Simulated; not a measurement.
# WS₂ with one S vacancy: an atom moving towards a vacancy, part 2 of 2

A grid of calculations on WS₂ with one S vacancy (11 atoms in the cell, cell charge +2), to see where the energy is lowest and how it rises around there.

DFT LDA+D3(BJ), scalar-relativistic, plane waves, PAW. The steps go on from the part before.

## (7) Grid point (0.250, −0.700 Å)

Input file input.yaml:

```yaml
crystal:
  lattice:
    - [3.099543257, -5.3685664014, 0.0]
    - [6.199086514, 0.0, 0.0]
    - [3.099543257, -1.7895221338, 5.708267761]
  atoms:
    - { symbol: W, position: [0.5006136535, 0.0006136535, 0.9981590395] }
    - { symbol: W, position: [0.0006136535, 0.0006136535, 0.9981590395] }
    - { symbol: W, position: [0.5006136535, 0.5006136535, 0.9981590395] }
    - { symbol: W, position: [0.0006136535, 0.5006136535, 0.9981590395] }
    - { symbol: S, position: [0.7428304371, 0.2428304371, 0.2715086887] }
    - { symbol: S, position: [0.2428304371, 0.2428304371, 0.2715086887] }
    - { symbol: S, position: [0.7428304371, 0.7428304371, 0.2715086887] }
    - { symbol: S, position: [0.2428304371, 0.7428304371, 0.2715086887] }
    - { symbol: S, position: [0.6154502227, 0.2948672828, 0.7242322718] }
    - { symbol: S, position: [0.9252559094, 0.9252559094, 0.7242322718] }
    - { symbol: S, position: [0.4252559094, 0.9252559094, 0.7242322718] }
total_charge: 2
basis:
  ecutwfc: 420
kpoints:
  mp_grid: { grid: [6, 6, 6] }
hamiltonian:
  xc: lda
  pseudopotentials: { kind: paw, paw: { folder: soft_1 } }
  dispersion: d3bj
scf:
  occupations: { method: gaussian, width: 0.05 }
output:
  forces: true
  stress: true
  eigenvalues: true
  write_density: true
  write_potential: true
  elf: true
  volumetric_format: npy
```

Started as:

```sh
$ dft run input.yaml --threads 4 --pin off --max-ram 8192MiB --backend cpu --events-out ev --progress --plain --runs-dir out
```

Log, cut to the lines that bear on the results:

```text
Warning: <dir> the record states the generating functional pbe (its physics header spells it `PBE`), which answers neither for hamiltonian.xc's functional nor for the lda family's — results may be inconsistent (PPs are generated against a specific XC)
[...]
Warning: the engine holds no damping parameters fitted to this dispersion correction and functional, so the run takes those fitted to pbe (hamiltonian.dispersion, under Limitations)
Warning: RAYON_NUM_THREADS=4 ignored (pool sized by the plan → 4); use --threads N
[...]
[... 4 set-up lines as earlier in the session ...]
[...]
Crystal: 11 atoms, lattice volume = 189.972 Å³
Basis set: ecut = 420 eV, 3745 PW (Γ)
Bands: 59, of which v1, the nominal top of the filled ones, is band 48 counted from 1 (47 counted from 0)
[... 2 set-up lines as earlier in the session ...]
k-points: 112 of 216 (time reversal used)
[...]
SCF iter   1: F=—  HF=-46650.292278 eV  |F-HF|=—  |Δ(HF+E_count)|=         —  Δρ=7.69e-2  dr2=4.36e1  ethr=3.10e-3  ⟨swp⟩=7.6  Hψ=32451  notcnv=0
[...]
SCF iter  14: F=-46642.197711 eV  HF=-46642.197711 eV  |F-HF|=1.35e-8  |Δ(HF+E_count)|=   1.08e-8  Δρ=2.34e-6  dr2=2.60e-8  ethr=1.04e-10  ⟨swp⟩=20.8  Hψ=57989  notcnv=0
[...]
SCF converged after 14 iterations
Free energy (F): -46642.197711 eV
[...]
E sigma→0 (E₀):  -46642.195549 eV
Entropy (-TS):   -0.004323 eV (-0.393 meV/atom)
Fermi energy:    11.847722 eV
[...]
--- Forces (eV/Å), atoms counted from 1 ---
  atom   1  W     -4.93470781     0.13536274     4.97715643
  atom   2  W      0.89303237    -0.28076700     0.85112623
  atom   3  W      0.06001034    -0.28430211     0.31476408
  atom   4  W     -0.40386174    -0.20543144     0.64637498
  atom   5  S      0.18668852     0.02140784    -0.62325900
  atom   6  S      0.51961689     0.43229346    -0.20777775
  atom   7  S     -0.34218387    -0.61514465     0.05489245
  atom   8  S     -0.80283297     0.74564500     0.46699657
[...]
--- Stress (GPa, compression-positive) ---
        3.479073       1.105401      -6.485436
        1.105401      -2.430435       0.947597
       -6.485435       0.947597       7.887913
  P = ⅓ Tr σ = 2.9789 GPa (29.789 kbar)
--- Band table (eV; the first three rows and the last of 112) ---
[...]
```

It took 39 s on 4 threads of Intel Xeon Platinum 8259CL at 2.50GHz (Skylake/Cascade Lake), shared host; peak memory 1.1 GiB.

## (8) Changing settings: xc pbe, occupations.width 0.2, ecutwfc left out

Changes to input.yaml since step 7:

```diff
@@ -18,4 +18,2 @@
 total_charge: 2
-basis:
-  ecutwfc: 420
 kpoints:
@@ -23,3 +21,3 @@
 hamiltonian:
-  xc: lda
+  xc: pbe
   pseudopotentials: { kind: paw, paw: { folder: soft_1 } }
@@ -27,10 +25,6 @@
 scf:
-  occupations: { method: gaussian, width: 0.05 }
+  occupations: { method: gaussian, width: 0.2 }
 output:
   forces: true
+  eigenvalues: true
   stress: true
-  eigenvalues: true
-  write_density: true
-  write_potential: true
-  elf: true
-  volumetric_format: npy
```

Started as:

```sh
$ dft run input.yaml --threads 4 --pin off --max-ram 8192MiB --backend cpu --events-out ev --progress --plain --runs-dir out
```

Log, cut to the lines that bear on the results:

```text
Warning: RAYON_NUM_THREADS=4 ignored (pool sized by the plan → 4); use --threads N
[...]
[... 3 set-up lines as earlier in the session ...]
Functional definition: PBE
[...]
Crystal: 11 atoms, lattice volume = 189.972 Å³
Basis set: ecut = 420 eV, 3745 PW (Γ), exchange–correlation on 90×90×96 points (8 copies of the dense FFT grid, shifted against one another)
Bands: 59, of which v1, the nominal top of the filled ones, is band 48 counted from 1 (47 counted from 0)
[... 2 set-up lines as earlier in the session ...]
k-points: 112 of 216 (time reversal used)
[...]
SCF iter   1: F=—  HF=-47896.956819 eV  |F-HF|=—  |Δ(HF+E_count)|=         —  Δρ=7.29e-2  dr2=3.84e1  ethr=3.10e-3  ⟨swp⟩=7.4  Hψ=32520  notcnv=0
[...]
SCF converged after 11 iterations
Free energy (F): -47889.847592 eV
[...]
E sigma→0 (E₀):  -47889.818720 eV
Entropy (-TS):   -0.057743 eV (-5.249 meV/atom)
Fermi energy:    12.139058 eV
[...]
--- Forces (eV/Å), atoms counted from 1 ---
  atom   1  W     -5.11996191     0.22431294     5.19167985
  atom   2  W      1.06952821    -0.21690438     0.68350352
  atom   3  W      0.09750957    -0.38035122     0.15289633
  atom   4  W     -0.57439377    -0.27621395     0.29839682
  atom   5  S      0.16064786     0.03970913    -0.24089625
  atom   6  S      0.55654445     0.43888991     0.22969870
  atom   7  S     -0.34048205    -0.63444605     0.50576664
  atom   8  S     -0.84173913     0.74830933     0.97627524
[...]
--- Stress (GPa, compression-positive) ---
       12.345285       1.125321      -6.702962
        1.125321       5.814860       0.963475
       -6.702962       0.963474      16.864950
  P = ⅓ Tr σ = 11.6750 GPa (116.750 kbar)
--- Band table (eV; the first three rows and the last of 112) ---
[...]
```

Run time: 29 s. Hardware: 4 threads of Intel Xeon Platinum 8259CL at 2.50GHz (Skylake/Cascade Lake), shared host; peak memory 1.1 GiB.

```
    run     ending   energy change  pressure (GPa)  gap (eV)  force (eV/Å)  cycles  time
 step 7  converged               -             3.0      0.00          9.09      14  39 s
variant  converged  not comparable            11.7      0.00          9.64      11  29 s
```

A change of functional puts the total energy on another scale; the pressure goes from 3.0 to 11.7 GPa and the largest force goes from 9.09 to 9.64 eV/Å. The smearing changed too.

## (9) Grid point (0.500, 0.175 Å)

Changes to input.yaml since step 7:

```diff
@@ -14,3 +14,3 @@
     - { symbol: S, position: [0.2428304371, 0.7428304371, 0.2715086887] }
-    - { symbol: S, position: [0.6154502227, 0.2948672828, 0.7242322718] }
+    - { symbol: S, position: [0.6589573311, 0.4578530661, 0.7242322718] }
     - { symbol: S, position: [0.9252559094, 0.9252559094, 0.7242322718] }
@@ -32,5 +32 @@
   eigenvalues: true
-  write_density: true
-  write_potential: true
-  elf: true
-  volumetric_format: npy
```

Started as:

```sh
$ dft run input.yaml --threads 4 --pin off --max-ram 8192MiB --backend cpu --events-out ev --progress --plain --runs-dir out
```

Log, cut to the lines that bear on the results:

```text
Warning: <dir> the record states the generating functional pbe (its physics header spells it `PBE`), which answers neither for hamiltonian.xc's functional nor for the lda family's — results may be inconsistent (PPs are generated against a specific XC)
[...]
Warning: the engine holds no damping parameters fitted to this dispersion correction and functional, so the run takes those fitted to pbe (hamiltonian.dispersion, under Limitations)
Warning: RAYON_NUM_THREADS=4 ignored (pool sized by the plan → 4); use --threads N
[...]
[... 4 set-up lines as earlier in the session ...]
[...]
Crystal: 11 atoms, lattice volume = 189.972 Å³
Basis set: ecut = 420 eV, 3745 PW (Γ)
Bands: 59, of which v1, the nominal top of the filled ones, is band 48 counted from 1 (47 counted from 0)
Symmetry: 2 space group operations
Space group: Cm (ITA 8), of the structure as read, at distance tolerance 5.7e-5 Å
k-points: 68 of 216 (time reversal used)
[...]
SCF iter   1: F=—  HF=-46647.815532 eV  |F-HF|=—  |Δ(HF+E_count)|=         —  Δρ=8.83e-2  dr2=5.17e1  ethr=3.10e-3  ⟨swp⟩=7.1  Hψ=19918  notcnv=0
[...]
SCF iter  10: F=-46637.812043 eV  HF=-46637.812043 eV  |F-HF|=2.13e-8  |Δ(HF+E_count)|=   9.54e-8  Δρ=4.38e-6  dr2=8.47e-8  ethr=1.04e-10  ⟨swp⟩=15.4  Hψ=22147  notcnv=0
[...]
SCF converged after 10 iterations
Free energy (F): -46637.812043 eV
[...]
E sigma→0 (E₀):  -46637.808251 eV
Entropy (-TS):   -0.007584 eV (-0.689 meV/atom)
Fermi energy:    11.948155 eV
[...]
--- Forces (eV/Å), atoms counted from 1 ---
  atom   1  W      0.09636306     0.13624610     0.57370630
  atom   2  W      0.16617412     0.01532981     0.57370630
  atom   3  W     10.32191097     5.95935808    25.68907109
  atom   4  W     -0.22141103    -0.12783172     0.74687242
  atom   5  S      0.20562988    -0.27090724    -0.30679807
  atom   6  S     -0.13179761     0.31353432    -0.30679807
  atom   7  S     -0.12790527    -0.07384614    -1.10478215
  atom   8  S      0.90884209     0.52472023     0.85109266
[...]
--- Stress (GPa, compression-positive) ---
        6.237042       6.229787      14.270361
        6.229787      -0.956496       8.238997
       14.270362       8.238998      35.835114
  P = ⅓ Tr σ = 13.7052 GPa (137.052 kbar)
--- Band table (eV; the first three rows and the last of 68) ---
[...]
```

Wall time 16 s (4 threads of Intel Xeon Platinum 8259CL at 2.50GHz (Skylake/Cascade Lake), shared host); peak memory 0.9 GiB.

## (10) Point (0.250, −0.525 Å)

Changes to input.yaml since step 9:

```diff
@@ -14,3 +14,3 @@
     - { symbol: S, position: [0.2428304371, 0.7428304371, 0.2715086887] }
-    - { symbol: S, position: [0.6589573311, 0.4578530661, 0.7242322718] }
+    - { symbol: S, position: [0.5991516444, 0.3274644394, 0.7242322718] }
     - { symbol: S, position: [0.9252559094, 0.9252559094, 0.7242322718] }
@@ -32 +32,5 @@
   eigenvalues: true
+  write_density: true
+  write_potential: true
+  elf: true
+  volumetric_format: npy
```

Started as:

```sh
$ dft run input.yaml --threads 4 --pin off --max-ram 8192MiB --backend cpu --events-out ev --progress --plain --runs-dir out
```

Log, cut to the lines that bear on the results:

```text
[...]
SCF converged after 14 iterations
Free energy (F): -46643.200566 eV
[...]
E sigma→0 (E₀):  -46643.198604 eV
Entropy (-TS):   -0.003923 eV (-0.357 meV/atom)
Fermi energy:    11.769199 eV
[...]
--- Forces (eV/Å), atoms counted from 1 ---
  atom   1  W     -3.09271711    -0.39369910     2.62271474
  atom   2  W      0.77508839    -0.29645141     0.65313871
  atom   3  W      0.74767900    -0.35277179     0.80915274
  atom   4  W     -0.37768873    -0.18091091     0.47695548
  atom   5  S      0.20114388    -0.01428012    -0.53150867
  atom   6  S      0.51487086     0.41711923    -0.14943985
  atom   7  S     -0.36328989    -0.53032812    -0.05646693
  atom   8  S     -0.50624216     0.73651514     0.52002980
[...]
--- Stress (GPa, compression-positive) ---
        2.842678       1.521219      -2.856170
        1.521219      -3.270519       0.298381
       -2.856170       0.298381       4.985485
  P = ⅓ Tr σ = 1.5192 GPa (15.192 kbar)
--- Band table (eV; the first three rows and the last of 112) ---
[...]
```

Run time: 39 s. Hardware: 4 threads of Intel Xeon Platinum 8259CL at 2.50GHz (Skylake/Cascade Lake), shared host; peak memory 1.1 GiB.

## (11) Grid point (0.250, −0.175 Å)

Changes to input.yaml since step 10:

```diff
@@ -14,3 +14,3 @@
     - { symbol: S, position: [0.2428304371, 0.7428304371, 0.2715086887] }
-    - { symbol: S, position: [0.5991516444, 0.3274644394, 0.7242322718] }
+    - { symbol: S, position: [0.5665544877, 0.3926587527, 0.7242322718] }
     - { symbol: S, position: [0.9252559094, 0.9252559094, 0.7242322718] }
```

Started as:

```sh
$ dft run input.yaml --threads 4 --pin off --max-ram 8192MiB --backend cpu --events-out ev --progress --plain --runs-dir out
```

Log, cut to the lines that bear on the results:

```text
Warning: <dir> the record states the generating functional pbe (its physics header spells it `PBE`), which answers neither for hamiltonian.xc's functional nor for the lda family's — results may be inconsistent (PPs are generated against a specific XC)
[...]
Warning: the engine holds no damping parameters fitted to this dispersion correction and functional, so the run takes those fitted to pbe (hamiltonian.dispersion, under Limitations)
Warning: RAYON_NUM_THREADS=4 ignored (pool sized by the plan → 4); use --threads N
[...]
[... 4 set-up lines as earlier in the session ...]
[...]
Crystal: 11 atoms, lattice volume = 189.972 Å³
Basis set: ecut = 420 eV, 3745 PW (Γ)
Bands: 59, of which v1, the nominal top of the filled ones, is band 48 counted from 1 (47 counted from 0)
[... 2 set-up lines as earlier in the session ...]
k-points: 112 of 216 (time reversal used)
[...]
SCF iter   1: F=—  HF=-46651.553717 eV  |F-HF|=—  |Δ(HF+E_count)|=         —  Δρ=7.64e-2  dr2=4.27e1  ethr=3.10e-3  ⟨swp⟩=7.7  Hψ=33020  notcnv=0
[...]
SCF iter  11: F=-46643.593918 eV  HF=-46643.593918 eV  |F-HF|=3.27e-9  |Δ(HF+E_count)|=  1.53e-10  Δρ=1.84e-6  dr2=7.91e-9  ethr=1.04e-10  ⟨swp⟩=20.4  Hψ=57469  notcnv=0
[...]
SCF converged after 11 iterations
Free energy (F): -46643.593918 eV
[...]
E sigma→0 (E₀):  -46643.591466 eV
Entropy (-TS):   -0.004906 eV (-0.446 meV/atom)
Fermi energy:    11.659488 eV
[...]
--- Forces (eV/Å), atoms counted from 1 ---
  atom   1  W     -0.44949467    -0.41813542     0.24837113
  atom   2  W      0.72010191    -0.40387457     0.48855574
  atom   3  W      3.53997526    -0.80909135     4.05966574
  atom   4  W     -0.34923042    -0.09627772     0.25681683
  atom   5  S      0.15088192    -0.17791261    -0.37193429
  atom   6  S      0.43492669     0.37197582    -0.07725540
  atom   7  S     -0.34009344    -0.45356862    -0.28454467
  atom   8  S      0.00402902     0.70112377     0.59703857
[...]
--- Stress (GPa, compression-positive) ---
        3.324322       1.212324       4.813093
        1.212324      -3.809217      -0.752875
        4.813093      -0.752875       5.774661
  P = ⅓ Tr σ = 1.7633 GPa (17.633 kbar)
--- Band table (eV; the first three rows and the last of 112) ---
[...]
```

Wall time 38 s (4 threads of Intel Xeon Platinum 8259CL at 2.50GHz (Skylake/Cascade Lake), shared host); peak memory 1.1 GiB.

## (12) The run at (0.500, −0.525 Å)

Changes to input.yaml since step 11:

```diff
@@ -14,3 +14,3 @@
     - { symbol: S, position: [0.2428304371, 0.7428304371, 0.2715086887] }
-    - { symbol: S, position: [0.5665544877, 0.3926587527, 0.7242322718] }
+    - { symbol: S, position: [0.7241516444, 0.3274644394, 0.7242322718] }
     - { symbol: S, position: [0.9252559094, 0.9252559094, 0.7242322718] }
```

Started as:

```sh
$ dft run input.yaml --threads 4 --pin off --max-ram 8192MiB --backend cpu --events-out ev --progress --plain --runs-dir out
```

Log, cut to the lines that bear on the results:

```text
[...]
SCF converged after 13 iterations
Free energy (F): -46642.985023 eV
[...]
E sigma→0 (E₀):  -46642.983254 eV
Entropy (-TS):   -0.003539 eV (-0.322 meV/atom)
Fermi energy:    12.012996 eV
[...]
--- Forces (eV/Å), atoms counted from 1 ---
  atom   1  W      0.16131932     0.53296603     0.52807945
  atom   2  W      0.54222178    -0.12677639     0.52807945
  atom   3  W      0.99809088     0.57624804     3.26759908
  atom   4  W     -0.47215162    -0.27259687     0.47608557
  atom   5  S      0.39909161     0.18131734    -0.29906000
  atom   6  S      0.35657123     0.25496480    -0.29906000
  atom   7  S     -0.46401727    -0.26790049    -0.25940510
  atom   8  S      0.22530138     0.13007781     0.72759752
[...]
--- Stress (GPa, compression-positive) ---
        2.226937       3.991453       2.862482
        3.991453      -2.381995       1.652655
        2.862482       1.652655       5.853291
  P = ⅓ Tr σ = 1.8994 GPa (18.994 kbar)
--- Band table (eV; the first three rows and the last of 68) ---
[...]
```

It took 26 s on 4 threads of Intel Xeon Platinum 8259CL at 2.50GHz (Skylake/Cascade Lake), shared host; peak memory 0.91 GiB.

## (13) Energy over the grid

41 points were computed, 52 more follow by symmetry, and 6 have no value (skipped by design, atoms too close, or no result). Energies in eV, from the lowest computed point:

```
shift of S9 across the path, along [1 2 0] (Å) ↓, path of S9 from its site (0) to the vacancy (1), 3.100 Å →  −0.125  0.000  0.125  0.250  0.375  0.500  0.625  0.750  0.875  1.000  1.125
                                                                                                       0.700    3.53   2.14   3.53   7.43      –      –      –   7.43   3.53   2.14   3.53
                                                                                                       0.525    2.61   1.34   2.61   6.13      –      –      –   6.13   2.61   1.34   2.61
                                                                                                       0.350    1.74   0.66   1.74   4.70   8.38  10.20   8.38   4.70   1.74   0.66   1.74
                                                                                                       0.175    1.05   0.18   1.05   3.37   6.15   7.51   6.15   3.37   1.05   0.18   1.05
                                                                                                       0.000    0.66   0.00   0.66   2.33   4.26   5.20   4.26   2.33   0.66   0.00   0.66
                                                                                                      −0.175    0.68   0.23   0.68   1.72   2.93   3.52   2.93   1.72   0.68   0.23   0.68
                                                                                                      −0.350    1.18   0.94   1.18   1.64   2.24   2.57   2.24   1.64   1.18   0.94   1.18
                                                                                                      −0.525    2.21   2.22   2.21   2.12   2.19   2.33   2.19   2.12   2.21   2.22   2.21
                                                                                                      −0.700    3.79   4.09   3.79   3.12   2.76   2.78   2.76   3.12   3.79   4.09   3.79
```

Geometry at the lowest point:

```xyz
11
Lattice="3.099 -5.369 0.000 6.199 0.000 0.000 3.099 -1.790 5.708" Properties=species:S:1:pos:R:3 pbc="T T T"
W     4.649   -4.474    5.698
W     3.099   -1.790    5.698
W     7.749   -4.474    5.698
W     6.199   -1.790    5.698
S     4.649   -4.474    1.550
S     3.099   -1.790    1.550
S     7.749   -4.474    1.550
S     6.199   -1.790    1.550
S     6.199   -3.579    4.134
S    10.848   -6.263    4.134
S     9.299   -3.579    4.134
```

The largest force on an atom (eV/Å) at each point:

```
shift of S9 across the path, along [1 2 0] (Å) ↓, path of S9 from its site (0) to the vacancy (1), 3.100 Å →  −0.125  0.000  0.125  0.250  0.375  0.500  0.625  0.750  0.875  1.000  1.125
                                                                                                       0.700    11.5    5.3   11.5   26.7      –      –      –   26.7   11.5    5.3   11.5
                                                                                                       0.525    10.3    4.6   10.3   23.6      –      –      –   23.6   10.3    4.6   10.3
                                                                                                       0.350     8.4    3.5    8.4   19.4   32.8   39.2   32.8   19.4    8.4    3.5    8.4
                                                                                                       0.175     6.2    2.0    6.2   14.7   25.0   29.9   25.0   14.7    6.2    2.0    6.2
                                                                                                       0.000     3.9    0.7    3.9   10.0   17.4   21.1   17.4   10.0    3.9    0.7    3.9
                                                                                                      −0.175     3.0    2.7    3.0    5.9   10.9   13.4   10.9    5.9    3.0    2.7    3.0
                                                                                                      −0.350     5.1    6.0    5.1    3.8    5.9    7.4    5.9    3.8    5.1    6.0    5.1
                                                                                                      −0.525     8.8   10.4    8.8    5.6    3.9    4.1    3.9    5.6    8.8   10.4    8.8
                                                                                                      −0.700    13.6   15.9   13.6    9.1    6.0    5.4    6.0    9.1   13.6   15.9   13.6
```

Energy (eV) at eleven even steps along the easiest path on the interpolated surface, from (0.000, 0.000 Å): 0.00, 0.14, 0.99, 1.71, 2.17, 2.32, 2.18, 1.80, 0.99, 0.22, 0.00.

## (14) What came out

The summary covers parts 1 to 2.

| quantity | value |
| --- | --- |
| lowest point | (0.000, 0.000 Å) [nearest 3 W at 2.38 Å] |
| highest computed point (blank points may lie higher) | (0.500, 0.350 Å), 10.20 eV above the lowest |
| largest force on an atom (eV/Å) | 0.7 at (0.000, 0.000 Å) to 39.2 at (0.500, 0.350 Å); 0.7 at the lowest point |
| time for all points | 20 min on 4 threads, shared host |
| step 8, run with xc pbe, occupations.width 0.2, ecutwfc left out (against step 7) | converged; the pressure goes from 3.0 to 11.7 GPa; the largest force goes from 9.09 to 9.64 eV/Å |

What this shows: The lowest computed point is at (0.000, 0.000 Å) [nearest 3 W at 2.38 Å]; the map holds 2 wells of about this depth. The grid shows no other well, apart from its symmetry copies. The highest computed point, (0.500, 0.350 Å) [nearest 1 W at 1.66 Å], lies 10.20 eV above the lowest. On the interpolated surface the easiest way out of the lowest well to a well of the same energy at (1.000, 0.000 Å) [nearest 3 W at 2.38 Å] passes a barrier of about 2.3 eV. Round the minimum the two coordinates are nearly uncoupled. On the straight path the highest point lies 5.20 eV above the atom's own site, and half-way the best sideways shift on the grid brings the energy to 2.33 eV. The host is rigid, so neighbours can't give way, and a relaxed barrier would differ. The cell is charged on a uniform background, without a charge correction. The cell is charged and small, and no correction for images or background is made. The runs treat W without spin-orbit coupling. Where forces pass 15 eV/Å atoms stand far too close, the PAW spheres overlap strongly and those numbers are rough.
